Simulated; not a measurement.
Crystal: KAlO3.

```
CELL_PARAMETERS angstrom
3.86701 0.00000 0.00000
0.00000 3.86701 0.00000
0.00000 0.00000 3.86701
ATOMIC_POSITIONS crystal
K 0.00000 0.00000 0.00000
Al 0.50000 0.50000 0.50000
O 0.00000 0.50000 0.50000
O 0.50000 0.00000 0.50000
O 0.50000 0.50000 0.00000
```

The cell comes from a database or a generator and needn't be the stable form of this composition.

| Property | Result |
| --- | --- |
| Program | unnamed code |
| Task | relaxation of cell and atoms |
| Functional | LDA |
| Potentials or basis | built-in PAW |
| Cutoff | 420 eV (not typed: the program's choice for these potentials) |
| k mesh | 7 × 7 × 7 |
| Occupations | fermi-dirac, width 0.05 eV |
| Spin | no spin polarisation |

At the start: volume 11.57 Å³/atom.

**Question.** Where does the relaxation end?

**Answer.** It ends after 7 steps and the volume is 10.58 Å³/atom (-8.5 %); space group Pm-3m (No. 221, to 0.05 Å).

The path:
```csv
step,energy change (eV),largest force (eV/Å),volume (Å³)
1,0.0000,0.0000,57.83
2,-0.1534,0.0000,55.06
3,-0.1965,0.0000,52.88
4,-0.1955,0.0000,53.13
5,-0.1774,0.0000,53.13
6,-0.1791,0.0000,52.91
7,-0.1779,0.0000,52.91
```

Final structure:
```
K Al O
1.0
     3.75423    0.00000    0.00000
     0.00000    3.75423    0.00000
     0.00000    0.00000    3.75423
K Al O
1 1 3
Direct
  0.00000 0.00000 0.00000
  0.50000 0.50000 0.50000
  0.00000 0.50000 0.50000
  0.50000 0.00000 0.50000
  0.50000 0.50000 0.00000
```

Caveat: the plane-wave basis is chosen anew once the cell has moved, so the energies of steps on either side of that aren't comparable; the pressure holds a Pulay correction of +1.0 GPa for the finite cutoff; the PAW data sets come from PBE, with cores solved anew for the run's functional, which leaves a small shift of forces and pressure.

Timing: the LDA cell relaxation behind this (5 atoms in its input) needed 7.8 s of wall time on 2 threads of Arm Neoverse V1, with a peak memory of 0.31 GiB. The command was `dft run input.yaml --threads 2 --pin off --max-ram 5632MiB --backend cpu --events-out ev --progress --plain --runs-dir out`. The host was shared with other jobs. The program was a development build.
